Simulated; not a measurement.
# AlGaN₂: a line through an energy map

Aim: follow the energy of AlGaN2 (P3m1, No. 156; 4 atoms in the cell) along one coordinate, amplitude of mode 7 (546 cm⁻¹), with the other held at amplitude of mode 4 (182 cm⁻¹) = −0.290 Å.

Computed with an electronic-structure code (DFT PBE, scalar-relativistic, plane waves, PAW, unless a step's input says otherwise).

2 further runs of the same task are left out: 2 set aside as unsound or not needed.

## Step 1: Starting point

The structure is trigonal, space group P3m1 (No. 156). Conventional cell: a = 3.172 Å, b = 3.172 Å, c = 5.143 Å, α = 90.00°, β = 90.00°, γ = 120.00°. Al (site symmetry 3m) has 4 N at 1.91 to 1.92 Å as nearest neighbours. Ga (site symmetry 3m) is surrounded by 4 N at 1.95 to 1.98 Å. N (site symmetry 3m) has 3 Al at 1.92 Å and 1 Ga at 1.98 Å as nearest neighbours. N (site symmetry 3m) is surrounded by 1 Al at 1.91 Å and 3 Ga at 1.95 Å.

As a file:

```xyz
4
Lattice="3.1720 0.0000 0.0000 -1.5860 2.7470 0.0000 0.0000 0.0000 5.1427" Properties=species:S:1:pos:R:3 pbc="T T T"
Al    0.0000    0.0000    5.1390
Ga    1.5860    0.9157    2.5572
N     1.5860    0.9157    0.5742
N     0.0000    0.0000    3.2308
```

It goes back to an entry of the Materials Project, which need not be the stable form.

This cell was relaxed beforehand with the same method: volume 11.20 Å³/atom, gap on the mesh 2.69 eV.

## Step 2: The scan

The energy is mapped over two normal modes frozen in (zone-centre modes of the cell shown).

First coordinate, amplitude of mode 4 (182 cm⁻¹), largest displacement: 7 values from −0.290 Å. Second coordinate, amplitude of mode 7 (546 cm⁻¹), largest displacement: 7 values from −0.130 Å.

Nothing else is relaxed (the cell and all other modes fixed). Energies count from the relaxed high-symmetry cell. Points are written as (first, second).

The modes come from a phonon run on the reference cell, made beforehand.

The patterns, per unit of each coordinate (Å):

| atom | x1 | y1 | z1 | x2 | y2 | z2 |
| --- | --- | --- | --- | --- | --- | --- |
| Al1 | 1.000 | 0.000 | 0.000 | -0.025 | 0.000 | 0.000 |
| Ga2 | -0.508 | 0.000 | 0.000 | -0.177 | 0.000 | 0.000 |
| N3 | 0.934 | 0.000 | 0.000 | -0.071 | 0.000 | 0.000 |
| N4 | -0.332 | 0.000 | 0.000 | 1.000 | 0.000 | 0.000 |

## Step 3: The run at (−0.290 Å, −0.130 Å)

Input file input.yaml:

```yaml
crystal:
  lattice:
    - [3.1719959839, 0.0, 0.0]
    - [-1.5859979919, 2.7470291028, 0.0]
    - [0.0, 0.0, 5.1427418337]
  atoms:
    - { symbol: Al, position: [-0.0903844853, 0.0, 0.9992634812] }
    - { symbol: Ga, position: [0.7203583296, 0.3333333333, 0.4972485669] }
    - { symbol: "N", position: [0.5841504177, 0.3333333333, 0.1116591392] }
    - { symbol: "N", position: [-0.0106394125, 0.0, 0.6282288226] }
basis:
  ecutwfc: 520.0
kpoints:
  mp_grid: { grid: [9, 9, 6] }
hamiltonian:
  xc: pbe
  pseudopotentials: { kind: paw, paw: { folder: soft_1 } }
scf:
  occupations: { method: gaussian, width: 0.05 }
output:
  forces: true
  stress: true
  eigenvalues: true
```

Launch:

```console
> dft run input.yaml --threads 1 --pin off --max-ram 2048MiB --backend cpu --events-out ev --progress --plain --runs-dir out
```

Output, shortened:

```text
Warning: RAYON_NUM_THREADS=1 ignored (pool sized by the plan → 1); use --threads N
[...]
Pseudopotentials: kind: paw
Pseudopotential: Al, paw, valence charge 3, recommended cutoff 420 eV (normal), <dir>
Pseudopotential: Ga, paw, valence charge 13, recommended cutoff 420 eV (normal), <dir>
Pseudopotential: N, paw, valence charge 5, recommended cutoff 420 eV (normal), <dir>
Functional definition: PBE
[...]
Crystal: 4 atoms, lattice volume = 44.812 Å³
Basis set: ecut = 520 eV, 1177 PW (Γ), exchange–correlation on 48×48×80 points (8 copies of the dense FFT grid, shifted against one another)
Bands: 17, of which v1, the nominal top of the filled ones, is band 13 counted from 1 (12 counted from 0)
Symmetry: 1 space group operations
Space group: P1 (ITA 1), of the structure as read, at distance tolerance 3.6e-5 Å
k-points: 244 of 486 (time reversal used)
[...]
SCF iter   1: F=—  HF=-5093.673032 eV  |F-HF|=—  |Δ(HF+E_count)|=         —  Δρ=1.24e-1  dr2=6.85e0  ethr=3.10e-3  ⟨swp⟩=4.8  Hψ=19330  notcnv=0
[...]
SCF iter   8: F=-5091.691622 eV  HF=-5091.691622 eV  |F-HF|=1.48e-9  |Δ(HF+E_count)|=   1.43e-7  Δρ=6.00e-6  dr2=1.34e-8  ethr=3.85e-10  ⟨swp⟩=5.0  Hψ=20200  notcnv=0
[...]
SCF converged after 8 iterations
Free energy (F): -5091.691622 eV
[...]
E sigma→0 (E₀):  -5091.691622 eV
Fermi energy:    9.689573 eV
[...]
--- Forces (eV/Å), atoms counted from 1 ---
  atom   1  Al     0.82811327    -0.15593371    -0.10706568
  atom   2  Ga    -3.17357266     1.01449942    -0.80757646
  atom   3  N      0.35297393     0.04574796     0.25233328
  atom   4  N      1.99246732    -0.90431214     0.66235523
[...]
--- Stress (GPa, compression-positive) ---
        2.383163      -5.535474       4.588631
       -5.535420       1.830235      -2.243898
        4.588644      -2.243944       0.709747
  P = ⅓ Tr σ = 1.6410 GPa (16.410 kbar)
--- Band table (eV; the first three rows and the last of 244) ---
  k-point 0: bands = ["-7.3907", "-6.1030", "-5.1069", "-5.0482", "-4.8719", "-4.8640", "-4.0128", "1.8156", "7.0477", "7.2928", "7.7534", "8.1682", "8.5772", "10.8019", "13.4519", "17.3792", "17.9232"]
[...]
```

It took 30 s on 1 thread of Intel Xeon Platinum 8259CL at 2.50GHz (Skylake/Cascade Lake), shared host; peak memory 0.59 GiB.

On the map this point reads 460 meV.

## Step 4: Point (−0.290 Å, −0.087 Å)

Input file input.yaml:

```yaml
crystal:
  lattice:
    - [3.1719959839, 0.0, 0.0]
    - [-1.5859979919, 2.7470291028, 0.0]
    - [0.0, 0.0, 5.1427418337]
  atoms:
    - { symbol: Al, position: [-0.0907310848, 0.0, 0.9992634812] }
    - { symbol: Ga, position: [0.7179447022, 0.3333333333, 0.4972485669] }
    - { symbol: "N", position: [0.5831817321, 0.3333333333, 0.1116591392] }
    - { symbol: "N", position: [0.0030112983, 0.0, 0.6282288226] }
basis:
  ecutwfc: 520.0
kpoints:
  mp_grid: { grid: [9, 9, 6] }
hamiltonian:
  xc: pbe
  pseudopotentials: { kind: paw, paw: { folder: soft_1 } }
scf:
  occupations: { method: gaussian, width: 0.05 }
output:
  forces: true
  stress: true
  eigenvalues: true
```

Launch:

```console
> dft run input.yaml --threads 1 --pin off --max-ram 2048MiB --backend cpu --events-out ev --progress --plain --runs-dir out
```

Output, shortened:

```text
[...]
SCF converged after 8 iterations
Free energy (F): -5091.780696 eV
[...]
E sigma→0 (E₀):  -5091.780696 eV
Fermi energy:    9.654433 eV
[...]
--- Forces (eV/Å), atoms counted from 1 ---
  atom   1  Al     0.86468363    -0.15259143    -0.11945330
  atom   2  Ga    -2.49138905     0.61347367    -0.55174499
  atom   3  N      0.39953026     0.04909913     0.23202098
  atom   4  N      1.22715877    -0.50998048     0.43921395
[...]
--- Stress (GPa, compression-positive) ---
        0.151566      -3.464380       3.435278
       -3.464323       1.050789      -1.243750
        3.435285      -1.243793       0.175175
  P = ⅓ Tr σ = 0.4592 GPa (4.592 kbar)
--- Band table (eV; the first three rows and the last of 244) ---
  k-point 0: bands = ["-7.3316", "-6.0667", "-5.0772", "-5.0358", "-4.8434", "-4.8332", "-4.0170", "1.8243", "7.1019", "7.2736", "7.8065", "8.1827", "8.5293", "10.7796", "13.4850", "17.3156", "17.9386"]
[...]
```

Run time: 23 s. Hardware: 1 thread of Intel Xeon Platinum 8259CL at 2.50GHz (Skylake/Cascade Lake), shared host; peak memory 0.57 GiB.

On the map this point reads 371 meV.

## Step 5: Point (−0.290 Å, −0.043 Å)

Input file input.yaml:

```yaml
crystal:
  lattice:
    - [3.1719959839, 0.0, 0.0]
    - [-1.5859979919, 2.7470291028, 0.0]
    - [0.0, 0.0, 5.1427418337]
  atoms:
    - { symbol: Al, position: [-0.0910784847, 0.0, 0.9992634812] }
    - { symbol: Ga, position: [0.7155255007, 0.3333333333, 0.4972485669] }
    - { symbol: "N", position: [0.5822108094, 0.3333333333, 0.1116591392] }
    - { symbol: "N", position: [0.0166935351, 0.0, 0.6282288226] }
basis:
  ecutwfc: 520.0
kpoints:
  mp_grid: { grid: [9, 9, 6] }
hamiltonian:
  xc: pbe
  pseudopotentials: { kind: paw, paw: { folder: soft_1 } }
scf:
  occupations: { method: gaussian, width: 0.05 }
output:
  forces: true
  stress: true
  eigenvalues: true
  write_density: true
  write_potential: true
  elf: true
  volumetric_format: npy
```

Launch:

```console
> dft run input.yaml --threads 1 --pin off --max-ram 2048MiB --backend cpu --events-out ev --progress --plain --runs-dir out
```

Output:

```text
[... 36 lines left out ...]
SCF 1 converged in 8 iterations: F = -5091.832549 eV  dr2 = 1.23e-8
SCF converged after 8 iterations
Free energy (F): -5091.832549 eV
Harris-Foulkes:  -5091.832549 eV  (|F-HF|=3.76e-9)
Internal energy: -5091.832549 eV  (E = F + TS)
E sigma→0 (E₀):  -5091.832549 eV
Fermi energy:    9.616093 eV
--- Per-component energies (eV) ---
  E_band       = -5.531242
  E_kinetic    = 394.779755
  E_local      = -2020.344491  (includes V_loc(G=0)·N_el)
  E_nonlocal   = -10.123215
  E_hartree    = 1163.578367
  E_xc         = -220.610901
  E_vxc        = -236.937969  (∫ρ·V_xc dr)
  E_paw        = -2722.207171  (= ΣΔE_a)
  E_vpaw       = -460.060059  (= ΣTr[D̂ρ^β])
  E_aug_tail   = -0.000032  (compensation charges beyond the density's cutoff)
  E_ewald      = -1676.904862
  E_smearing   = -0.000000  (= −TS)
  E_closure    = -0.000000  (closes the sum)
  Σ components = -5091.832549   (vs F -5091.832549, Δ=0.00e0)
--- Forces (eV/Å), atoms counted from 1 ---
  atom   1  Al     0.90240182    -0.14845943    -0.14013495
  atom   2  Ga    -1.85478662     0.33731826    -0.37675734
  atom   3  N      0.44609689     0.05667867     0.21288887
  atom   4  N      0.50627393    -0.24553616     0.30403976
  max |Σ_I F_I| component: 3.63e-5 eV/Å
--- Stress (GPa, compression-positive) ---
       -1.573157      -1.551048       2.392020
       -1.550990       0.548528      -0.521423
        2.392019      -0.521463      -0.198604
  P = ⅓ Tr σ = -0.4077 GPa (-4.077 kbar)
--- Band table (eV; the first three rows and the last of 244) ---
  k-point 0: bands = ["-7.2872", "-6.0383", "-5.0511", "-5.0289", "-4.8215", "-4.8072", "-4.0167", "1.8325", "7.1483", "7.2502", "7.8648", "8.2043", "8.4771", "10.7551", "13.5212", "17.2473", "17.9658"]
  k-point 1: bands = ["-7.2075", "-6.0708", "-5.0508", "-5.0281", "-4.8216", "-4.8071", "-4.1933", "2.2257", "7.1675", "7.2802", "7.5235", "7.8475", "8.4170", "11.3418", "13.5685", "17.1124", "18.0412"]
  k-point 2: bands = ["-7.0056", "-6.1750", "-5.0497", "-5.0249", "-4.8212", "-4.8056", "-4.5250", "3.2103", "6.1983", "7.2250", "7.3754", "7.8029", "8.3109", "12.2886", "13.6080", "16.9296", "18.0150"]
  k-point 243: bands = ["-6.4477", "-5.5888", "-4.9527", "-4.8952", "-4.7996", "-4.3572", "-3.4766", "2.7844", "3.4713", "4.9126", "5.5600", "6.7307", "7.0990", "13.4464", "14.5410", "15.2197", "17.2821"]
```

Wall time 30 s (1 thread of Intel Xeon Platinum 8259CL at 2.50GHz (Skylake/Cascade Lake), shared host); peak memory 0.59 GiB.

Density in a lattice plane of the grid's cell (edges 3.17 and 5.14 Å, at 0.000 of the third edge), which holds Al and N.

Values in e/Å³, 12 rows by 8 columns:
```
0.13 0.17 0.16 0.14 0.15 0.16 0.12 0.10
0.52 0.37 0.18 0.09 0.08 0.11 0.22 0.40
1.75 1.16 0.40 0.14 0.09 0.14 0.37 1.03
3.50 2.92 0.84 0.25 0.16 0.23 0.63 2.29
3.38 2.84 0.90 0.34 0.28 0.35 0.71 2.25
1.23 0.92 0.46 0.30 0.36 0.40 0.45 0.84
0.26 0.22 0.18 0.19 0.25 0.26 0.22 0.25
0.09 0.09 0.10 0.14 0.16 0.15 0.12 0.10
0.09 0.11 0.16 0.21 0.21 0.17 0.12 0.09
0.13 0.20 0.30 0.40 0.38 0.27 0.18 0.12
0.10 0.25 0.39 0.49 0.47 0.36 0.18 0.07
0.06 0.18 0.28 0.32 0.32 0.28 0.11 0.05
```
Columns run along the first of these edges and rows up along the second, over one cell in 8 and 12 even steps from the bottom left corner. Atoms in the plane (fractional): Al at (0.91, 1.00), N at (0.02, 0.63).

ELF in the same plane.

Ten even steps from ' ' (0.00) to '@' (0.89):
```
    ..--====++++++==..      
--::::....::::::::::......::
%%##++--....  ......--++##%%
@@@@%%**--..    ..::++##@@@@
@@@@@@%%**--..  ..--++%%@@@@
**##%%%%##==::....--**%%%%%%
  ::##%%%%++::..::--**%%##==
..--##@@%%++::..::--**%%%%==
**##%%%%##==::::::--++%%%%##
%%%%%%##++::::::::::==**%%%%
##****==--::::::::::--==**##
----::::......::::::::::----
..      ......::::..........
      ....::::::::::....    
  ....::--========--::....  
..::--++********++==--::....
..--++############**==::    
  ::**##%%%%%%%%%%##==..    
  ..++##%%%%%%%%%%##--      
    --**##########**::  ::--
```
Columns run along the first of these edges and rows up along the second, over one cell in 14 and 20 even steps from the bottom left corner. Atoms in the plane (fractional): Al at (0.91, 1.00), N at (0.02, 0.63).

Both are smooth fields of the valence electrons: close to the nuclei they are not physical.

The highest ELF values outside the cores: 0.90 on the N–Al line, 0.8 Å from N; 0.85 on the N–Ga line, 0.7 Å from N; 0.84 in the shell around N, 0.7 Å from N.

That is 320 meV from the zero.

## Step 6: Variant: ecutwfc left out

input.yaml, as its differences from that of step 5:

```diff
@@ -10,4 +10,2 @@
     - { symbol: "N", position: [0.0166935351, 0.0, 0.6282288226] }
-basis:
-  ecutwfc: 520.0
 kpoints:
@@ -21,7 +19,3 @@
   forces: true
+  eigenvalues: true
   stress: true
-  eigenvalues: true
-  write_density: true
-  write_potential: true
-  elf: true
-  volumetric_format: npy
```

Launch:

```console
> dft run input.yaml --threads 1 --pin off --max-ram 2048MiB --backend cpu --events-out ev --progress --plain --runs-dir out
```

Output, shortened:

```text
Warning: RAYON_NUM_THREADS=1 ignored (pool sized by the plan → 1); use --threads N
[...]
[... 5 set-up lines as earlier in the session ...]
[...]
Crystal: 4 atoms, lattice volume = 44.812 Å³
Basis set: ecut = 420 eV, 881 PW (Γ), exchange–correlation on 48×48×72 points (8 copies of the dense FFT grid, shifted against one another)
Bands: 17, of which v1, the nominal top of the filled ones, is band 13 counted from 1 (12 counted from 0)
[... 2 set-up lines as earlier in the session ...]
k-points: 244 of 486 (time reversal used)
[...]
SCF iter   8: F=-5091.826287 eV  HF=-5091.826287 eV  |F-HF|=4.56e-9  |Δ(HF+E_count)|=   3.23e-7  Δρ=5.98e-6  dr2=1.08e-8  ethr=3.85e-10  ⟨swp⟩=2.7  Hψ=16059  notcnv=0
[...]
SCF converged after 8 iterations
Free energy (F): -5091.826287 eV
[...]
E sigma→0 (E₀):  -5091.826287 eV
Fermi energy:    9.616199 eV
[...]
--- Forces (eV/Å), atoms counted from 1 ---
  atom   1  Al     0.90241547    -0.14844192    -0.13990204
  atom   2  Ga    -1.85448441     0.33706575    -0.37697846
  atom   3  N      0.44580025     0.05657522     0.21264449
  atom   4  N      0.50625381    -0.24519801     0.30427151
[...]
--- Stress (GPa, compression-positive) ---
       -1.569599      -1.550495       2.390771
       -1.550436       0.554427      -0.520046
        2.390770      -0.520086      -0.196249
  P = ⅓ Tr σ = -0.4038 GPa (-4.038 kbar)
--- Band table (eV; the first three rows and the last of 244) ---
  k-point 0: bands = ["-7.2870", "-6.0370", "-5.0479", "-5.0257", "-4.8182", "-4.8038", "-4.0148", "1.8328", "7.1488", "7.2507", "7.8653", "8.2047", "8.4776", "10.7548", "13.5213", "17.2474", "17.9662"]
[...]
```

Run time: 17 s. Hardware: 1 thread of Intel Xeon Platinum 8259CL at 2.50GHz (Skylake/Cascade Lake), shared host; peak memory 0.54 GiB.

| run | ending | energy change | pressure (GPa) | gap (eV) | force (eV/Å) | cycles | time |
| --- | --- | --- | --- | --- | --- | --- | --- |
| step 5 | converged | 0 | -0.4 | 2.28 | 1.92 | 8 | 30 s |
| variant | converged | +1.6 meV/atom | -0.4 | 2.28 | 1.92 | 8 | 17 s |

Changing the cutoff moves the energy by +1.6 meV/atom.

[end of part 1 of 2]
